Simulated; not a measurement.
# MoC (triplet): SPW92, PBE, r2SCAN, B97M-V, PBE0, B3LYP, wB97M-V over vertical spin and charge gaps, def2-SVP, part 2 of 3


**14. B97M-V, charge 0, triplet**

Contents of in.yaml:

```yaml
crystal:
  periodic: [false, false, false]
  atoms:
    - {symbol: Mo, position_ang: [0.000000, 0.000000, 0.000000]}
    - {symbol: C, position_ang: [0.000000, 0.000000, 1.653600]}
basis:
  gaussian: {orbitals: def2-SVP}
magnetization: {spin_polarized: true, initial_magnetization: 2}
hamiltonian: {xc: {name: B97M-V}}
```

Command:

```bash
$ dft run in.yaml --threads 1 --pin off --events-out ev --progress --plain --max-ram 2393MiB
```

Output, shortened:

```text
Functional definition: B97M-V
  name "B97M-V"
  cite "Mardirossian & Head-Gordon, J. Chem. Phys. 142, 074111 (2015) doi:10.1063/1.4907719"
  cite "Becke, J. Chem. Phys. 107, 8554 (1997) doi:10.1063/1.475007"
  cite "Vydrov & Van Voorhis, J. Chem. Phys. 133, 244103 (2010) doi:10.1063/1.3521275"
  # Of w^i u^j: cxij and so on, Table III.
[...]
  gx(w, u) = cx00 + cx01*u + cx02*u^2 + (cx10 + cx11*u)*w
[...]
  gos(w, u) = cos00 + cos01*u + cos03*u^3 + cos10*w + cos32*w^3*u^2
[...]
      + integral(e_c_pw_mod_opposite_spin*gos(b97_w_opposite, b97_u_opposite)) + vv10(b, c)
461 factors; their error is unknown
[...]
mean field -2886.27686766 eV, -106.0687184979 hartree, gradient 1.9e-5 eV, S^2 2.323861; 7 other end points of the search recorded, 0 dependent functions left out
reference -2886.27692497 eV, -106.0687206039 hartree; 11, 9 occupied and 34, 36 virtual orbitals, 461 factors
Total energy: -2886.27692497 eV, -106.0687206039 hartree
```

It took 44 s on 1 thread of Intel Xeon Platinum 8259CL at 2.50GHz, shared host.

From the report: ⟨S²⟩ of the determinant 2.324 (pure triplet: 2.00).

**15. B97M-V, charge 0, singlet**

in.yaml, as its differences from that of step 14:

```diff
@@ -7,3 +7,3 @@
   gaussian: {orbitals: def2-SVP}
-magnetization: {spin_polarized: true, initial_magnetization: 2}
+magnetization: {spin_polarized: true, initial_magnetization: 0}
 hamiltonian: {xc: {name: B97M-V}}
```

Same command.

Output, shortened:

```text
Functional definition: B97M-V
  name "B97M-V"
  cite "Mardirossian & Head-Gordon, J. Chem. Phys. 142, 074111 (2015) doi:10.1063/1.4907719"
  cite "Becke, J. Chem. Phys. 107, 8554 (1997) doi:10.1063/1.475007"
  cite "Vydrov & Van Voorhis, J. Chem. Phys. 133, 244103 (2010) doi:10.1063/1.3521275"
  # Of w^i u^j: cxij and so on, Table III.
[...]
  gx(w, u) = cx00 + cx01*u + cx02*u^2 + (cx10 + cx11*u)*w
[...]
  gos(w, u) = cos00 + cos01*u + cos03*u^3 + cos10*w + cos32*w^3*u^2
[...]
      + integral(e_c_pw_mod_opposite_spin*gos(b97_w_opposite, b97_u_opposite)) + vv10(b, c)
461 factors; their error is unknown
[...]
mean field -2885.86174881 eV, -106.0534631615 hartree, gradient 2.2e-6 eV, S^2 1.001496; 13 other end points of the search recorded, 0 dependent functions left out
reference -2885.86181174 eV, -106.0534654739 hartree; 10, 10 occupied and 35, 35 virtual orbitals, 461 factors
Total energy: -2885.86181174 eV, -106.0534654739 hartree
```

It took 87 s on 1 thread of Intel Xeon Platinum 8259CL at 2.50GHz, shared host.

From the report: ⟨S²⟩ of the determinant 1.001 (pure singlet: 0.00). The determinant is far from a pure spin state, so its energy mixes those of several spin states (harmless only where they are near-degenerate, as at dissociation).

From charge 0, triplet: +9.6 kcal/mol.

**16. PBE0, charge 0, triplet**

Contents of in.yaml:

```yaml
crystal:
  periodic: [false, false, false]
  atoms:
    - {symbol: Mo, position_ang: [0.000000, 0.000000, 0.000000]}
    - {symbol: C, position_ang: [0.000000, 0.000000, 1.653600]}
basis:
  gaussian: {orbitals: def2-SVP}
magnetization: {spin_polarized: true, initial_magnetization: 2}
hamiltonian: {xc: {name: PBE0}}
output: {orbitals: {seedname: orbitals}}
```

The command is unchanged.

Output, shortened:

```text
Functional definition: PBE0
  name "PBE0"
  cite "Adamo & Barone, J. Chem. Phys. 110, 6158 (1999) doi:10.1063/1.478522"
  cite "Perdew, Burke & Ernzerhof, Phys. Rev. Lett. 77, 3865 (1996) doi:10.1103/PhysRevLett.77.3865"
  parent pbe
[...]
473 factors; integrals over basis functions are off by at most 1.4e-3 eV
[...]
mean field -2884.71846254 eV, -106.0114481659 hartree, gradient 2.3e-5 eV, S^2 2.319581; 3 other end points of the search recorded, 0 dependent functions left out
reference -2884.71849467 eV, -106.0114493466 hartree; 11, 9 occupied and 34, 36 virtual orbitals, 473 factors
Total energy: -2884.71849467 eV, -106.0114493466 hartree
```

Run time: 4.5 s. Hardware: 1 thread of Intel Xeon Platinum 8259CL at 2.50GHz, shared host.

From the report: ⟨S²⟩ of the determinant 2.320 (pure triplet: 2.00).

**17. PBE0, charge 0, singlet**

Contents of in.yaml:

```yaml
crystal:
  periodic: [false, false, false]
  atoms:
    - {symbol: Mo, position_ang: [0.000000, 0.000000, 0.000000]}
    - {symbol: C, position_ang: [0.000000, 0.000000, 1.653600]}
basis:
  gaussian: {orbitals: def2-SVP}
magnetization: {spin_polarized: true, initial_magnetization: 0}
hamiltonian: {xc: {name: PBE0}}
output: {forces: true, orbitals: {seedname: orbitals}}
```

The command is unchanged.

Output, shortened:

```text
Functional definition: PBE0
  name "PBE0"
  cite "Adamo & Barone, J. Chem. Phys. 110, 6158 (1999) doi:10.1063/1.478522"
  cite "Perdew, Burke & Ernzerhof, Phys. Rev. Lett. 77, 3865 (1996) doi:10.1103/PhysRevLett.77.3865"
  parent pbe
[...]
473 factors; integrals over basis functions are off by at most 1.4e-3 eV
[...]
mean field -2884.27547653 eV, -105.9951687302 hartree, gradient 5.8e-7 eV, S^2 1.001087; 8 other end points of the search recorded, 0 dependent functions left out
[...]
reference -2884.27550983 eV, -105.9951699542 hartree; 10, 10 occupied and 35, 35 virtual orbitals, 473 factors
Total energy: -2884.27550983 eV, -105.9951699542 hartree
Atom 0 at     0.000000     0.000000     0.000000 Å, force    -0.000000     0.000000     0.608343 eV/Å
Atom 1 at     0.000000     0.000000     1.653600 Å, force     0.000000    -0.000000    -0.608343 eV/Å
Dipole moment:     0.000000     0.000000    -1.200452 e Å
```

It took 17 s on 1 thread of Intel Xeon Platinum 8259CL at 2.50GHz, shared host.

From the report: ⟨S²⟩ of the determinant 1.001 (pure singlet: 0.00). The determinant is far from a pure spin state, so its energy mixes those of several spin states (harmless only where they are near-degenerate, as at dissociation).

From charge 0, triplet: +10.2 kcal/mol.

**18. PBE0, charge 0, quintet**

in.yaml, as its differences from that of step 17:

```diff
@@ -7,3 +7,3 @@
   gaussian: {orbitals: def2-SVP}
-magnetization: {spin_polarized: true, initial_magnetization: 0}
+magnetization: {spin_polarized: true, initial_magnetization: 4}
 hamiltonian: {xc: {name: PBE0}}
```

Launched as before.

Output, shortened:

```text
Functional definition: PBE0
  name "PBE0"
  cite "Adamo & Barone, J. Chem. Phys. 110, 6158 (1999) doi:10.1063/1.478522"
  cite "Perdew, Burke & Ernzerhof, Phys. Rev. Lett. 77, 3865 (1996) doi:10.1103/PhysRevLett.77.3865"
  parent pbe
[...]
473 factors; integrals over basis functions are off by at most 1.4e-3 eV
[...]
mean field -2883.96563384 eV, -105.9837822215 hartree, gradient 1.6e-5 eV, S^2 6.054111; 1 other end points of the search recorded, 0 dependent functions left out
[...]
reference -2883.96566347 eV, -105.9837833104 hartree; 12, 8 occupied and 33, 37 virtual orbitals, 473 factors
Total energy: -2883.96566347 eV, -105.9837833104 hartree
Atom 0 at     0.000000     0.000000     0.000000 Å, force    -0.000000     0.000000    -2.992812 eV/Å
Atom 1 at     0.000000     0.000000     1.653600 Å, force     0.000000    -0.000000     2.992812 eV/Å
Dipole moment:     0.000000     0.000000    -0.471199 e Å
```

Run time: 3.7 s. Hardware: 1 thread of Intel Xeon Platinum 8259CL at 2.50GHz, shared host.

From the report: ⟨S²⟩ of the determinant 6.054 (pure quintet: 6.00).

From charge 0, triplet: +17.4 kcal/mol.

**19. PBE0, charge 1, doublet**

Contents of in.yaml:

```yaml
crystal:
  periodic: [false, false, false]
  atoms:
    - {symbol: Mo, position_ang: [0.000000, 0.000000, 0.000000]}
    - {symbol: C, position_ang: [0.000000, 0.000000, 1.653600]}
basis:
  gaussian: {orbitals: def2-SVP}
total_charge: 1
magnetization: {spin_polarized: true, initial_magnetization: 1}
hamiltonian: {xc: {name: PBE0}}
output: {orbitals: {seedname: orbitals}}
```

Same command.

Output, shortened:

```text
Functional definition: PBE0
  name "PBE0"
  cite "Adamo & Barone, J. Chem. Phys. 110, 6158 (1999) doi:10.1063/1.478522"
  cite "Perdew, Burke & Ernzerhof, Phys. Rev. Lett. 77, 3865 (1996) doi:10.1103/PhysRevLett.77.3865"
  parent pbe
[...]
473 factors; integrals over basis functions are off by at most 1.4e-3 eV
[...]
mean field -2876.87150139 eV, -105.7230776627 hartree, gradient 7.1e-6 eV, S^2 0.836247; 2 other end points of the search recorded, 0 dependent functions left out
reference -2876.87153004 eV, -105.7230787155 hartree; 10, 9 occupied and 35, 36 virtual orbitals, 473 factors
Total energy: -2876.87153004 eV, -105.7230787155 hartree
```

It took 4.8 s on 1 thread of Intel Xeon Platinum 8259CL at 2.50GHz, shared host.

From the report: ⟨S²⟩ of the determinant 0.836 (pure doublet: 0.75).

From charge 0, triplet: +181.0 kcal/mol.

**20. PBE0, charge 1, quartet**

in.yaml, as its differences from that of step 19:

```diff
@@ -8,4 +8,4 @@
 total_charge: 1
-magnetization: {spin_polarized: true, initial_magnetization: 1}
+magnetization: {spin_polarized: true, initial_magnetization: 3}
 hamiltonian: {xc: {name: PBE0}}
-output: {orbitals: {seedname: orbitals}}
+output: {forces: true, orbitals: {seedname: orbitals}}
```

The command is unchanged.

Output, shortened:

```text
Functional definition: PBE0
  name "PBE0"
  cite "Adamo & Barone, J. Chem. Phys. 110, 6158 (1999) doi:10.1063/1.478522"
  cite "Perdew, Burke & Ernzerhof, Phys. Rev. Lett. 77, 3865 (1996) doi:10.1103/PhysRevLett.77.3865"
  parent pbe
[...]
473 factors; integrals over basis functions are off by at most 1.4e-3 eV
[...]
mean field -2876.61988264 eV, -105.7138308439 hartree, gradient 3.3e-5 eV, S^2 3.790972; 1 other end points of the search recorded, 0 dependent functions left out
[...]
reference -2876.61990517 eV, -105.7138316721 hartree; 11, 8 occupied and 34, 37 virtual orbitals, 473 factors
Total energy: -2876.61990517 eV, -105.7138316721 hartree
Atom 0 at     0.000000     0.000000     0.000000 Å, force     0.000000    -0.000000    -1.399845 eV/Å
Atom 1 at     0.000000     0.000000     1.653600 Å, force    -0.000000     0.000000     1.399845 eV/Å
Dipole moment:     0.000000     0.000000    -0.604993 e Å
```

Run time: 5 s. Hardware: 1 thread of Intel Xeon Platinum 8259CL at 2.50GHz, shared host.

From the report: ⟨S²⟩ of the determinant 3.791 (pure quartet: 3.75).

From charge 0, triplet: +186.8 kcal/mol.

**21. B3LYP, charge 0, triplet**

Contents of in.yaml:

```yaml
crystal:
  periodic: [false, false, false]
  atoms:
    - {symbol: Mo, position_ang: [0.000000, 0.000000, 0.000000]}
    - {symbol: C, position_ang: [0.000000, 0.000000, 1.653600]}
basis:
  gaussian: {orbitals: def2-SVP}
magnetization: {spin_polarized: true, initial_magnetization: 2}
hamiltonian: {xc: {name: B3LYP}}
```

The command is unchanged.

Output, shortened:

```text
Functional definition: B3LYP
  name "B3LYP"
  cite "Stephens, Devlin, Chabalowski & Frisch, J. Phys. Chem. 98, 11623 (1994) doi:10.1021/j100096a001"
  cite "Becke, Phys. Rev. A 38, 3098 (1988) doi:10.1103/PhysRevA.38.3098"
  cite "Lee, Yang & Parr, Phys. Rev. B 37, 785 (1988) doi:10.1103/PhysRevB.37.785"
  cite "Vosko, Wilk & Nusair, Can. J. Phys. 58, 1200 (1980) doi:10.1139/p80-159"
[...]
473 factors; integrals over basis functions are off by at most 1.4e-3 eV
[...]
mean field -2886.95107508 eV, -106.0934951636 hartree, gradient 1.3e-5 eV, S^2 2.229795; 4 other end points of the search recorded, 0 dependent functions left out
reference -2886.95126495 eV, -106.0935021412 hartree; 11, 9 occupied and 34, 36 virtual orbitals, 473 factors
Total energy: -2886.95126495 eV, -106.0935021412 hartree
```

It took 8.5 s on 1 thread of Intel Xeon Platinum 8259CL at 2.50GHz, shared host.

From the report: ⟨S²⟩ of the determinant 2.230 (pure triplet: 2.00).

**22. B3LYP, charge 0, singlet**

in.yaml, as its differences from that of step 21:

```diff
@@ -7,3 +7,3 @@
   gaussian: {orbitals: def2-SVP}
-magnetization: {spin_polarized: true, initial_magnetization: 2}
+magnetization: {spin_polarized: true, initial_magnetization: 0}
 hamiltonian: {xc: {name: B3LYP}}
```

The command is unchanged.

Output, shortened:

```text
Functional definition: B3LYP
  name "B3LYP"
  cite "Stephens, Devlin, Chabalowski & Frisch, J. Phys. Chem. 98, 11623 (1994) doi:10.1021/j100096a001"
  cite "Becke, Phys. Rev. A 38, 3098 (1988) doi:10.1103/PhysRevA.38.3098"
  cite "Lee, Yang & Parr, Phys. Rev. B 37, 785 (1988) doi:10.1103/PhysRevB.37.785"
  cite "Vosko, Wilk & Nusair, Can. J. Phys. 58, 1200 (1980) doi:10.1139/p80-159"
[...]
473 factors; integrals over basis functions are off by at most 1.4e-3 eV
[...]
mean field -2886.62761530 eV, -106.0816082359 hartree, gradient 2.2e-6 eV, S^2 1.000835; 9 other end points of the search recorded, 0 dependent functions left out
reference -2886.62780909 eV, -106.0816153575 hartree; 10, 10 occupied and 35, 35 virtual orbitals, 473 factors
Total energy: -2886.62780909 eV, -106.0816153575 hartree
```

Run time: 20 s. Hardware: 1 thread of Intel Xeon Platinum 8259CL at 2.50GHz, shared host.

From the report: ⟨S²⟩ of the determinant 1.001 (pure singlet: 0.00). The determinant is far from a pure spin state, so its energy mixes those of several spin states (harmless only where they are near-degenerate, as at dissociation).

From charge 0, triplet: +7.5 kcal/mol.

**23. B3LYP, charge 0, quintet**

in.yaml, as its differences from that of step 22:

```diff
@@ -7,3 +7,3 @@
   gaussian: {orbitals: def2-SVP}
-magnetization: {spin_polarized: true, initial_magnetization: 0}
+magnetization: {spin_polarized: true, initial_magnetization: 4}
 hamiltonian: {xc: {name: B3LYP}}
```

Same command.

Output, shortened:

```text
Functional definition: B3LYP
  name "B3LYP"
  cite "Stephens, Devlin, Chabalowski & Frisch, J. Phys. Chem. 98, 11623 (1994) doi:10.1021/j100096a001"
  cite "Becke, Phys. Rev. A 38, 3098 (1988) doi:10.1103/PhysRevA.38.3098"
  cite "Lee, Yang & Parr, Phys. Rev. B 37, 785 (1988) doi:10.1103/PhysRevB.37.785"
  cite "Vosko, Wilk & Nusair, Can. J. Phys. 58, 1200 (1980) doi:10.1139/p80-159"
[...]
473 factors; integrals over basis functions are off by at most 1.4e-3 eV
[...]
mean field -2886.10972005 eV, -106.0625759364 hartree, gradient 1.6e-5 eV, S^2 6.032164; 1 other end points of the search recorded, 0 dependent functions left out
reference -2886.10990796 eV, -106.0625828421 hartree; 12, 8 occupied and 33, 37 virtual orbitals, 473 factors
Total energy: -2886.10990796 eV, -106.0625828421 hartree
```

It took 3.1 s on 1 thread of Intel Xeon Platinum 8259CL at 2.50GHz, shared host.

From the report: ⟨S²⟩ of the determinant 6.032 (pure quintet: 6.00).

From charge 0, triplet: +19.4 kcal/mol.

**24. B3LYP, charge 1, doublet**

in.yaml, as its differences from that of step 23:

```diff
@@ -7,3 +7,4 @@
   gaussian: {orbitals: def2-SVP}
-magnetization: {spin_polarized: true, initial_magnetization: 4}
+total_charge: 1
+magnetization: {spin_polarized: true, initial_magnetization: 1}
 hamiltonian: {xc: {name: B3LYP}}
```

Launched as before.

Output, shortened:

```text
Functional definition: B3LYP
  name "B3LYP"
  cite "Stephens, Devlin, Chabalowski & Frisch, J. Phys. Chem. 98, 11623 (1994) doi:10.1021/j100096a001"
  cite "Becke, Phys. Rev. A 38, 3098 (1988) doi:10.1103/PhysRevA.38.3098"
  cite "Lee, Yang & Parr, Phys. Rev. B 37, 785 (1988) doi:10.1103/PhysRevB.37.785"
  cite "Vosko, Wilk & Nusair, Can. J. Phys. 58, 1200 (1980) doi:10.1139/p80-159"
[...]
473 factors; integrals over basis functions are off by at most 1.4e-3 eV
[...]
mean field -2879.15610018 eV, -105.8070351197 hartree, gradient 1.5e-6 eV, S^2 0.805873; 4 other end points of the search recorded, 0 dependent functions left out
reference -2879.15630195 eV, -105.8070425345 hartree; 10, 9 occupied and 35, 36 virtual orbitals, 473 factors
Total energy: -2879.15630195 eV, -105.8070425345 hartree
```

Wall time 3.6 s (1 thread of Intel Xeon Platinum 8259CL at 2.50GHz, shared host).

From the report: ⟨S²⟩ of the determinant 0.806 (pure doublet: 0.75).

From charge 0, triplet: +179.8 kcal/mol.

(Part 2 of 3 ends here.)
